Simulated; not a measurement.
# WCl (sextet): PBE, r2SCAN, PBE0, B3LYP, wB97M-V, B2PLYP over vertical spin and charge gaps, def2-SVP

How well do these functionals follow the top wave-function level for WCl (sextet) over vertical spin and charge gaps?

Program: an electronic-structure code, Gaussian basis. Level of theory: def2-SVP, all electrons in the functionals, frozen cores in the correlation of double hybrids and RPA. These are calculated values, not measurements.

The runs, in order: PBE, r2SCAN, PBE0, B3LYP, wB97M-V, B2PLYP, at charge 0, sextet; charge 0, quartet; charge 0, octet; charge 1, quintet; charge 1, septet.

12 further runs of the same task are left out: 2 for a known fault of the program, 1 that didn't finish, 9 set aside as unsound or not needed. Runs told in other sessions of the task aren't counted.

## (1) The system

The geometry is a PBE0/def2-TZVP stationary point (not a proven minimum). No spin-orbit coupling is included. Elements past krypton take def2 core potentials.

2 atoms, charge 0, spin multiplicity 6.

Atoms are counted from 1 here; the program's logs count them from 0.

Bond lengths: W1–Cl2 2.275 Å.

Geometry (Å):

```
W     0.0000    0.0000    0.0000
Cl    0.0000    0.0000    2.2750
```

No dispersion term is added; wB97M-V holds VV10 nonlocal correlation. B3LYP takes the VWN-RPA correlation.

The geometry shown and the zero of energy belong to the point charge 0, sextet. The yardstick, UCCSD(T), and other wave-function levels (R restricted, U unrestricted, valence and pair active spaces) come from earlier runs.

## (2) PBE, charge 0, sextet

The input, in.yaml:

```yaml
crystal:
  periodic: [false, false, false]
  atoms:
    - {symbol: W, position_ang: [0.000000, 0.000000, 0.000000]}
    - {symbol: Cl, position_ang: [0.000000, 0.000000, 2.275000]}
basis:
  gaussian: {orbitals: def2-SVP}
magnetization: {spin_polarized: true, initial_magnetization: 5}
hamiltonian: {xc: {name: PBE}}
output: {orbitals: {seedname: orbitals}}
```

Run with:

```sh
> dft run in.yaml --threads 1 --pin off --events-out ev --progress --plain --max-ram 2393MiB
```

Standard output, shortened:

```text
Functional definition: PBE
  name "PBE"
  cite "Perdew, Burke & Ernzerhof, Phys. Rev. Lett. 77, 3865 (1996) doi:10.1103/PhysRevLett.77.3865"
  parent pbe
[...]
502 factors; their error is unknown
[...]
mean field -14338.04981921 eV, -526.9136121767 hartree, gradient 2.3e-5 eV, S^2 8.759898; 3 other end points of the search recorded, 0 dependent functions left out
reference -14338.04985614 eV, -526.9136135337 hartree; 18, 13 occupied and 32, 37 virtual orbitals, 502 factors
Total energy: -14338.04985614 eV, -526.9136135337 hartree
```

Wall time 3 s (1 thread of Arm Neoverse V1, shared host).

From the report: ⟨S²⟩ of the determinant 8.760 (pure sextet: 8.75).

## (3) PBE, charge 0, quartet

Edit in.yaml of step 2 so:

```diff
@@ -7,3 +7,3 @@
   gaussian: {orbitals: def2-SVP}
-magnetization: {spin_polarized: true, initial_magnetization: 5}
+magnetization: {spin_polarized: true, initial_magnetization: 3}
 hamiltonian: {xc: {name: PBE}}
```

The command is unchanged.

Standard output, shortened:

```text
Functional definition: PBE
  name "PBE"
  cite "Perdew, Burke & Ernzerhof, Phys. Rev. Lett. 77, 3865 (1996) doi:10.1103/PhysRevLett.77.3865"
  parent pbe
[...]
502 factors; their error is unknown
[...]
mean field -14337.33547403 eV, -526.8873604755 hartree, gradient 1.5e-5 eV, S^2 4.378623; 16 other end points of the search recorded, 0 dependent functions left out
reference -14337.33550699 eV, -526.8873616868 hartree; 17, 14 occupied and 33, 36 virtual orbitals, 502 factors
Total energy: -14337.33550699 eV, -526.8873616868 hartree
```

Wall time 20 s (1 thread of Arm Neoverse V1, shared host).

From the report: ⟨S²⟩ of the determinant 4.379 (pure quartet: 3.75). The determinant of PBE (⟨S²⟩ 4.38) is far from a pure spin state, so its energy mixes those of several spin states; that is harmless only where they are near-degenerate.

From charge 0, sextet: +16.5 kcal/mol.

## (4) PBE, charge 0, octet

Edit in.yaml of step 3 so:

```diff
@@ -7,3 +7,3 @@
   gaussian: {orbitals: def2-SVP}
-magnetization: {spin_polarized: true, initial_magnetization: 3}
+magnetization: {spin_polarized: true, initial_magnetization: 7}
 hamiltonian: {xc: {name: PBE}}
```

Launched as before.

Standard output, shortened:

```text
Functional definition: PBE
  name "PBE"
  cite "Perdew, Burke & Ernzerhof, Phys. Rev. Lett. 77, 3865 (1996) doi:10.1103/PhysRevLett.77.3865"
  parent pbe
[...]
502 factors; their error is unknown
[...]
mean field -14332.40323161 eV, -526.7061039097 hartree, gradient 9.1e-6 eV, S^2 15.752795; 7 other end points of the search recorded, 0 dependent functions left out
reference -14332.40327389 eV, -526.7061054635 hartree; 19, 12 occupied and 31, 38 virtual orbitals, 502 factors
Total energy: -14332.40327389 eV, -526.7061054635 hartree
```

Run time: 8 s. Hardware: 1 thread of Arm Neoverse V1, shared host.

From the report: ⟨S²⟩ of the determinant 15.753 (pure octet: 15.75).

From charge 0, sextet: +130.2 kcal/mol.

## (5) PBE, charge 1, quintet

Edit in.yaml of step 4 so:

```diff
@@ -7,3 +7,4 @@
   gaussian: {orbitals: def2-SVP}
-magnetization: {spin_polarized: true, initial_magnetization: 7}
+total_charge: 1
+magnetization: {spin_polarized: true, initial_magnetization: 4}
 hamiltonian: {xc: {name: PBE}}
```

Launched as before.

Standard output, shortened:

```text
Functional definition: PBE
  name "PBE"
  cite "Perdew, Burke & Ernzerhof, Phys. Rev. Lett. 77, 3865 (1996) doi:10.1103/PhysRevLett.77.3865"
  parent pbe
[...]
502 factors; their error is unknown
[...]
mean field -14329.99770865 eV, -526.6177025714 hartree, gradient 2.5e-5 eV, S^2 6.045222; 13 other end points of the search recorded, 0 dependent functions left out
reference -14329.99774900 eV, -526.6177040545 hartree; 17, 13 occupied and 33, 37 virtual orbitals, 502 factors
Total energy: -14329.99774900 eV, -526.6177040545 hartree
```

Wall time 17 s (1 thread of Arm Neoverse V1, shared host).

From the report: ⟨S²⟩ of the determinant 6.045 (pure quintet: 6.00).

From charge 0, sextet: +185.7 kcal/mol.

## (6) PBE, charge 1, septet

Edit in.yaml of step 5 so:

```diff
@@ -8,3 +8,3 @@
 total_charge: 1
-magnetization: {spin_polarized: true, initial_magnetization: 4}
+magnetization: {spin_polarized: true, initial_magnetization: 6}
 hamiltonian: {xc: {name: PBE}}
```

Launched as before.

Standard output, shortened:

```text
Functional definition: PBE
  name "PBE"
  cite "Perdew, Burke & Ernzerhof, Phys. Rev. Lett. 77, 3865 (1996) doi:10.1103/PhysRevLett.77.3865"
  parent pbe
[...]
502 factors; their error is unknown
[...]
mean field -14326.56835295 eV, -526.4916760741 hartree, gradient 5.8e-5 eV, S^2 12.004798; 4 other end points of the search recorded, 0 dependent functions left out
reference -14326.56839540 eV, -526.4916776340 hartree; 18, 12 occupied and 32, 38 virtual orbitals, 502 factors
Total energy: -14326.56839540 eV, -526.4916776340 hartree
```

It took 2.6 s on 1 thread of Arm Neoverse V1, shared host.

From the report: ⟨S²⟩ of the determinant 12.005 (pure septet: 12.00).

From charge 0, sextet: +264.8 kcal/mol.

## (7) r2SCAN, charge 0, sextet

The input, in.yaml:

```yaml
crystal:
  periodic: [false, false, false]
  atoms:
    - {symbol: W, position_ang: [0.000000, 0.000000, 0.000000]}
    - {symbol: Cl, position_ang: [0.000000, 0.000000, 2.275000]}
basis:
  gaussian: {orbitals: def2-SVP}
magnetization: {spin_polarized: true, initial_magnetization: 5}
hamiltonian: {xc: {name: r2SCAN}}
output: {forces: true}
```

Same command.

Standard output, shortened:

```text
Functional definition: r2SCAN
  name "r2SCAN"
  cite "Furness, Kaplan, Ning, Perdew & Sun, J. Phys. Chem. Lett. 11, 8208 (2020) doi:10.1021/acs.jpclett.0c02405"
  cite "Furness, Kaplan, Ning, Perdew & Sun, J. Phys. Chem. Lett. 11, 9248 (2020) doi:10.1021/acs.jpclett.0c03077"
  parent r2scan
[...]
502 factors; their error is unknown
[...]
mean field -14342.74161073 eV, -527.0860323347 hartree, gradient 1.7e-5 eV, S^2 8.764485; 1 other end points of the search recorded, 0 dependent functions left out
[...]
reference -14342.74163804 eV, -527.0860333384 hartree; 18, 13 occupied and 32, 37 virtual orbitals, 502 factors
Total energy: -14342.74163804 eV, -527.0860333384 hartree
Atom 0 at     0.000000     0.000000     0.000000 Å, force     0.000000    -0.000000    -0.468894 eV/Å
Atom 1 at     0.000000     0.000000     2.275000 Å, force    -0.000000     0.000000     0.468894 eV/Å
Dipole moment:    -0.000000     0.000000    -0.679654 e Å
```

Run time: 5 s. Hardware: 1 thread of Arm Neoverse V1, shared host.

From the report: ⟨S²⟩ of the determinant 8.764 (pure sextet: 8.75).

## (8) r2SCAN, charge 0, quartet

Edit in.yaml of step 7 so:

```diff
@@ -7,3 +7,3 @@
   gaussian: {orbitals: def2-SVP}
-magnetization: {spin_polarized: true, initial_magnetization: 5}
+magnetization: {spin_polarized: true, initial_magnetization: 3}
 hamiltonian: {xc: {name: r2SCAN}}
```

Launched as before.

Standard output, shortened:

```text
Functional definition: r2SCAN
  name "r2SCAN"
  cite "Furness, Kaplan, Ning, Perdew & Sun, J. Phys. Chem. Lett. 11, 8208 (2020) doi:10.1021/acs.jpclett.0c02405"
  cite "Furness, Kaplan, Ning, Perdew & Sun, J. Phys. Chem. Lett. 11, 9248 (2020) doi:10.1021/acs.jpclett.0c03077"
  parent r2scan
[...]
502 factors; their error is unknown
[...]
mean field -14341.85326054 eV, -527.0533860674 hartree, gradient 2.0e-5 eV, S^2 4.555837; 14 other end points of the search recorded, 0 dependent functions left out
[...]
reference -14341.85328058 eV, -527.0533868041 hartree; 17, 14 occupied and 33, 36 virtual orbitals, 502 factors
Total energy: -14341.85328058 eV, -527.0533868041 hartree
Atom 0 at     0.000000     0.000000     0.000000 Å, force    -0.000003    -0.000000     0.104899 eV/Å
Atom 1 at     0.000000     0.000000     2.275000 Å, force     0.000003     0.000000    -0.104899 eV/Å
Dipole moment:    -0.046791     0.000000    -0.551209 e Å
```

Run time: 49 s. Hardware: 1 thread of Arm Neoverse V1, shared host.

From the report: ⟨S²⟩ of the determinant 4.556 (pure quartet: 3.75). The determinant of r2SCAN (⟨S²⟩ 4.56) is far from a pure spin state, so its energy mixes those of several spin states; that is harmless only where they are near-degenerate.

From charge 0, sextet: +20.5 kcal/mol.

## (9) r2SCAN, charge 0, octet

Edit in.yaml of step 8 so:

```diff
@@ -7,4 +7,3 @@
   gaussian: {orbitals: def2-SVP}
-magnetization: {spin_polarized: true, initial_magnetization: 3}
+magnetization: {spin_polarized: true, initial_magnetization: 7}
 hamiltonian: {xc: {name: r2SCAN}}
-output: {forces: true}
```

The command is unchanged.

Standard output, shortened:

```text
Functional definition: r2SCAN
  name "r2SCAN"
  cite "Furness, Kaplan, Ning, Perdew & Sun, J. Phys. Chem. Lett. 11, 8208 (2020) doi:10.1021/acs.jpclett.0c02405"
  cite "Furness, Kaplan, Ning, Perdew & Sun, J. Phys. Chem. Lett. 11, 9248 (2020) doi:10.1021/acs.jpclett.0c03077"
  parent r2scan
[...]
502 factors; their error is unknown
[...]
mean field -14337.17712612 eV, -526.8815412971 hartree, gradient 7.5e-6 eV, S^2 15.755481; 7 other end points of the search recorded, 0 dependent functions left out
reference -14337.17714888 eV, -526.8815421337 hartree; 19, 12 occupied and 31, 38 virtual orbitals, 502 factors
Total energy: -14337.17714888 eV, -526.8815421337 hartree
```

Wall time 13 s (1 thread of Arm Neoverse V1, shared host).

From the report: ⟨S²⟩ of the determinant 15.755 (pure octet: 15.75).

From charge 0, sextet: +128.3 kcal/mol.

## (10) r2SCAN, charge 1, quintet

Edit in.yaml of step 9 so:

```diff
@@ -7,3 +7,4 @@
   gaussian: {orbitals: def2-SVP}
-magnetization: {spin_polarized: true, initial_magnetization: 7}
+total_charge: 1
+magnetization: {spin_polarized: true, initial_magnetization: 4}
 hamiltonian: {xc: {name: r2SCAN}}
```

Same command.

Standard output, shortened:

```text
Functional definition: r2SCAN
  name "r2SCAN"
  cite "Furness, Kaplan, Ning, Perdew & Sun, J. Phys. Chem. Lett. 11, 8208 (2020) doi:10.1021/acs.jpclett.0c02405"
  cite "Furness, Kaplan, Ning, Perdew & Sun, J. Phys. Chem. Lett. 11, 9248 (2020) doi:10.1021/acs.jpclett.0c03077"
  parent r2scan
[...]
502 factors; their error is unknown
[...]
mean field -14334.52813021 eV, -526.7841924931 hartree, gradient 2.6e-5 eV, S^2 6.058808; 13 other end points of the search recorded, 0 dependent functions left out
reference -14334.52815366 eV, -526.7841933548 hartree; 17, 13 occupied and 33, 37 virtual orbitals, 502 factors
Total energy: -14334.52815366 eV, -526.7841933548 hartree
```

It took 30 s on 1 thread of Arm Neoverse V1, shared host.

From the report: ⟨S²⟩ of the determinant 6.059 (pure quintet: 6.00).

From charge 0, sextet: +189.4 kcal/mol.

## (11) r2SCAN, charge 1, septet

Edit in.yaml of step 10 so:

```diff
@@ -8,3 +8,3 @@
 total_charge: 1
-magnetization: {spin_polarized: true, initial_magnetization: 4}
+magnetization: {spin_polarized: true, initial_magnetization: 6}
 hamiltonian: {xc: {name: r2SCAN}}
```

The command is unchanged.

Standard output, shortened:

```text
Functional definition: r2SCAN
  name "r2SCAN"
  cite "Furness, Kaplan, Ning, Perdew & Sun, J. Phys. Chem. Lett. 11, 8208 (2020) doi:10.1021/acs.jpclett.0c02405"
  cite "Furness, Kaplan, Ning, Perdew & Sun, J. Phys. Chem. Lett. 11, 9248 (2020) doi:10.1021/acs.jpclett.0c03077"
  parent r2scan
[...]
502 factors; their error is unknown
[...]
mean field -14331.30708540 eV, -526.6658212796 hartree, gradient 7.9e-6 eV, S^2 12.008294; 4 other end points of the search recorded, 0 dependent functions left out
reference -14331.30710401 eV, -526.6658219634 hartree; 18, 12 occupied and 32, 38 virtual orbitals, 502 factors
Total energy: -14331.30710401 eV, -526.6658219634 hartree
```

Run time: 6 s. Hardware: 1 thread of Arm Neoverse V1, shared host.

From the report: ⟨S²⟩ of the determinant 12.008 (pure septet: 12.00).

From charge 0, sextet: +263.7 kcal/mol.

## (12) PBE0, charge 0, sextet

The input, in.yaml:

```yaml
crystal:
  periodic: [false, false, false]
  atoms:
    - {symbol: W, position_ang: [0.000000, 0.000000, 0.000000]}
    - {symbol: Cl, position_ang: [0.000000, 0.000000, 2.275000]}
basis:
  gaussian: {orbitals: def2-SVP}
magnetization: {spin_polarized: true, initial_magnetization: 5}
hamiltonian: {xc: {name: PBE0}}
output: {forces: true, orbitals: {seedname: orbitals}}
```

Launched as before.

Standard output, shortened:

```text
Functional definition: PBE0
  name "PBE0"
  cite "Adamo & Barone, J. Chem. Phys. 110, 6158 (1999) doi:10.1063/1.478522"
  cite "Perdew, Burke & Ernzerhof, Phys. Rev. Lett. 77, 3865 (1996) doi:10.1103/PhysRevLett.77.3865"
  parent pbe
[...]
475 factors; integrals over basis functions are off by at most 1.2e-3 eV
[...]
mean field -14338.01127309 eV, -526.9121956328 hartree, gradient 9.0e-6 eV, S^2 8.760920; 1 other end points of the search recorded, 0 dependent functions left out
[...]
reference -14338.01130070 eV, -526.9121966478 hartree; 18, 13 occupied and 32, 37 virtual orbitals, 475 factors
Total energy: -14338.01130070 eV, -526.9121966478 hartree
Atom 0 at     0.000000     0.000000     0.000000 Å, force    -0.000000     0.000000    -0.347699 eV/Å
Atom 1 at     0.000000     0.000000     2.275000 Å, force     0.000000    -0.000000     0.347699 eV/Å
Dipole moment:    -0.000000     0.000000    -0.702139 e Å
```

Wall time 2.8 s (1 thread of Arm Neoverse V1, shared host).

From the report: ⟨S²⟩ of the determinant 8.761 (pure sextet: 8.75).

Orbitals, density, ELF and potential are computed afterwards from the orbital file.

Frontier orbitals at PBE0/def2-SVP (alpha spin), with the share of their density that lies nearest to each atom:

```
orbital  energy (eV)            lies on
 HOMO-1        -5.87  W1 79 %; Cl2 21 %
   HOMO        -5.87  W1 79 %; Cl2 21 %
   LUMO        -2.38  W1 86 %; Cl2 14 %
```

ELF in a plane through or near 2 of the atoms.

Ten even steps from ' ' (0.00) to '@' (0.89):
```
                                                        
        ..............                                  
      ..::::::::::::......        ..::::..              
      ..::--------::::....    ..::==++++==::..          
      ..----==----::::::......::==++****++--....        
      ..::--------::::::....::==**%%%%%%##++--::        
      ....::--========--::::--**%%@@@@@@%%##++==..      
          ..::++##%%%%**--::==%%@@@@@@@@@@%%**++::      
            ::**@@##%%%%==--++%%**::::==@@%%**++--..    
            ::##%%  ..%%++--++%%--##@@..%%@@**++--..    
            ::####  ..%%++--++%%--##@@..%%@@**++--..    
            ::**@@##%%%%==--++%%++::::==@@%%**++--..    
          ..::++######**--::==%%@@%%%%@@@@%%**++::      
      ....::--========--::::--**%%@@@@@@%%##++==..      
      ..::--------::::::....::==**%%%%%%##++--::        
      ..----==----::::::......::==++****++--....        
      ..::--------::::....    ..::==++++==::..          
      ..::::::::::::......        ..::::..              
        ..............                                  
                                                        
```
The map spans 7.5 Å across and 5.2 Å up, centred on the molecule. Atoms in the plane (x, y in Å): W1 (-1.1, 0.0), Cl2 (1.1, 0.0).

log10 of the density (e/Å³) in the same plane.

Values, 10 rows by 14 columns:
```
-3.5 -3.1 -2.7 -2.5 -2.3 -2.4 -2.5 -2.7 -3.0 -3.1 -3.5 -4.0 -4.0 -4.0
-3.2 -2.6 -2.1 -1.8 -1.6 -1.6 -1.8 -2.0 -1.9 -1.9 -2.2 -2.8 -3.6 -4.0
-3.0 -2.3 -1.7 -1.4 -1.1 -1.1 -1.3 -1.4 -1.2 -1.2 -1.4 -2.0 -2.8 -4.0
-2.9 -2.1 -1.4 -0.8 -0.2 -0.1 -0.6 -0.7 -0.4 -0.2 -0.6 -1.3 -2.0 -3.3
-3.0 -2.2 -1.3 -0.3  0.7  0.7  0.1 -0.2  0.3  0.9  0.0 -0.9 -1.6 -2.8
-3.0 -2.3 -1.4 -0.2  0.7 -0.1  0.3 -0.1  0.5  1.8  0.1 -0.8 -1.5 -2.8
-2.9 -2.2 -1.3 -0.6  0.3  0.5 -0.2 -0.4  0.0  0.2 -0.2 -1.0 -1.8 -3.0
-2.9 -2.2 -1.5 -1.1 -0.7 -0.6 -0.9 -1.0 -0.8 -0.7 -1.0 -1.6 -2.3 -3.6
-3.0 -2.4 -1.9 -1.5 -1.3 -1.3 -1.5 -1.6 -1.5 -1.4 -1.7 -2.3 -3.0 -4.0
-3.3 -2.8 -2.4 -2.2 -2.0 -2.0 -2.2 -2.4 -2.5 -2.6 -2.9 -3.5 -4.0 -4.0
```
The map spans 7.5 Å across and 5.2 Å up, centred on the molecule. Atoms in the plane (x, y in Å): W1 (-1.1, 0.0), Cl2 (1.1, 0.0).

On the surface of density 0.002 e/bohr³ the electrostatic potential runs from -0.91 V near Cl2 to 3.85 V near W1.

The spin density lies nearest to W1 95 %.

## (13) PBE0, charge 0, quartet

Edit in.yaml of step 12 so:

```diff
@@ -7,3 +7,3 @@
   gaussian: {orbitals: def2-SVP}
-magnetization: {spin_polarized: true, initial_magnetization: 5}
+magnetization: {spin_polarized: true, initial_magnetization: 3}
 hamiltonian: {xc: {name: PBE0}}
```

Same command.

Standard output, shortened:

```text
Functional definition: PBE0
  name "PBE0"
  cite "Adamo & Barone, J. Chem. Phys. 110, 6158 (1999) doi:10.1063/1.478522"
  cite "Perdew, Burke & Ernzerhof, Phys. Rev. Lett. 77, 3865 (1996) doi:10.1103/PhysRevLett.77.3865"
  parent pbe
[...]
475 factors; integrals over basis functions are off by at most 1.2e-3 eV
[...]
mean field -14337.12998892 eV, -526.8798090372 hartree, gradient 1.2e-5 eV, S^2 4.452120; 11 other end points of the search recorded, 0 dependent functions left out
[...]
reference -14337.13001377 eV, -526.8798099504 hartree; 17, 14 occupied and 33, 36 virtual orbitals, 475 factors
Total energy: -14337.13001377 eV, -526.8798099504 hartree
Atom 0 at     0.000000     0.000000     0.000000 Å, force     0.000002     0.000000     0.360975 eV/Å
Atom 1 at     0.000000     0.000000     2.275000 Å, force    -0.000002     0.000000    -0.360975 eV/Å
Dipole moment:     0.047727     0.000000    -0.566631 e Å
```

Run time: 11 s. Hardware: 1 thread of Arm Neoverse V1, shared host.

From the report: ⟨S²⟩ of the determinant 4.452 (pure quartet: 3.75). The determinant of PBE0 (⟨S²⟩ 4.45) is far from a pure spin state, so its energy mixes those of several spin states; that is harmless only where they are near-degenerate.

From charge 0, sextet: +20.3 kcal/mol.

## (14) PBE0, charge 0, octet

The input, in.yaml:

```yaml
crystal:
  periodic: [false, false, false]
  atoms:
    - {symbol: W, position_ang: [0.000000, 0.000000, 0.000000]}
    - {symbol: Cl, position_ang: [0.000000, 0.000000, 2.275000]}
basis:
  gaussian: {orbitals: def2-SVP}
magnetization: {spin_polarized: true, initial_magnetization: 7}
hamiltonian: {xc: {name: PBE0}}
output: {orbitals: {seedname: orbitals}}
```

Same command.

Standard output, shortened:

```text
Functional definition: PBE0
  name "PBE0"
  cite "Adamo & Barone, J. Chem. Phys. 110, 6158 (1999) doi:10.1063/1.478522"
  cite "Perdew, Burke & Ernzerhof, Phys. Rev. Lett. 77, 3865 (1996) doi:10.1103/PhysRevLett.77.3865"
  parent pbe
[...]
475 factors; integrals over basis functions are off by at most 1.2e-3 eV
[...]
mean field -14332.47823663 eV, -526.7088602936 hartree, gradient 4.2e-5 eV, S^2 15.754045; 1 other end points of the search recorded, 0 dependent functions left out
reference -14332.47826881 eV, -526.7088614762 hartree; 19, 12 occupied and 31, 38 virtual orbitals, 475 factors
Total energy: -14332.47826881 eV, -526.7088614762 hartree
```

Wall time 2.6 s (1 thread of Arm Neoverse V1, shared host).

From the report: ⟨S²⟩ of the determinant 15.754 (pure octet: 15.75).

From charge 0, sextet: +127.6 kcal/mol.

Orbitals, density, ELF and potential are computed afterwards from the orbital file.

Frontier orbitals at PBE0/def2-SVP (alpha spin), with the share of their density that lies nearest to each atom:

```
orbital  energy (eV)            lies on
 HOMO-1        -5.10  W1 89 %; Cl2 11 %
   HOMO        -3.55  W1 89 %; Cl2 11 %
   LUMO        -0.55  W1 79 %; Cl2 21 %
```

ELF in a plane through or near 2 of the atoms.

Values, 10 rows by 14 columns:
```
0.00 0.02 0.03 0.03 0.05 0.06 0.05 0.02 0.00 0.00 0.00 0.00 0.00 0.00
0.07 0.15 0.15 0.14 0.16 0.19 0.15 0.04 0.04 0.14 0.10 0.01 0.00 0.00
0.26 0.35 0.29 0.24 0.20 0.23 0.19 0.09 0.33 0.61 0.52 0.19 0.02 0.00
0.57 0.57 0.40 0.27 0.33 0.39 0.23 0.22 0.81 0.90 0.84 0.60 0.24 0.00
0.72 0.67 0.40 0.34 0.79 0.69 0.46 0.34 0.62 0.20 0.90 0.76 0.46 0.02
0.74 0.68 0.39 0.37 0.69 0.09 0.55 0.36 0.40 0.85 0.83 0.79 0.50 0.02
0.66 0.63 0.41 0.29 0.62 0.70 0.32 0.29 0.88 0.79 0.90 0.70 0.37 0.01
0.43 0.47 0.36 0.26 0.22 0.25 0.20 0.15 0.61 0.80 0.71 0.42 0.09 0.00
0.18 0.28 0.24 0.21 0.20 0.22 0.18 0.07 0.20 0.46 0.38 0.09 0.00 0.00
0.02 0.06 0.08 0.08 0.10 0.13 0.10 0.03 0.01 0.01 0.01 0.00 0.00 0.00
```
The map spans 7.5 Å across and 5.2 Å up, centred on the molecule. Atoms in the plane (x, y in Å): W1 (-1.1, 0.0), Cl2 (1.1, 0.0).

On the surface of density 0.002 e/bohr³ the electrostatic potential runs from -1.69 V near W1 to 2.26 V near Cl2.

The spin density lies nearest to W1 81 %; Cl2 19 %.

(Continued in part 2 of 3.)
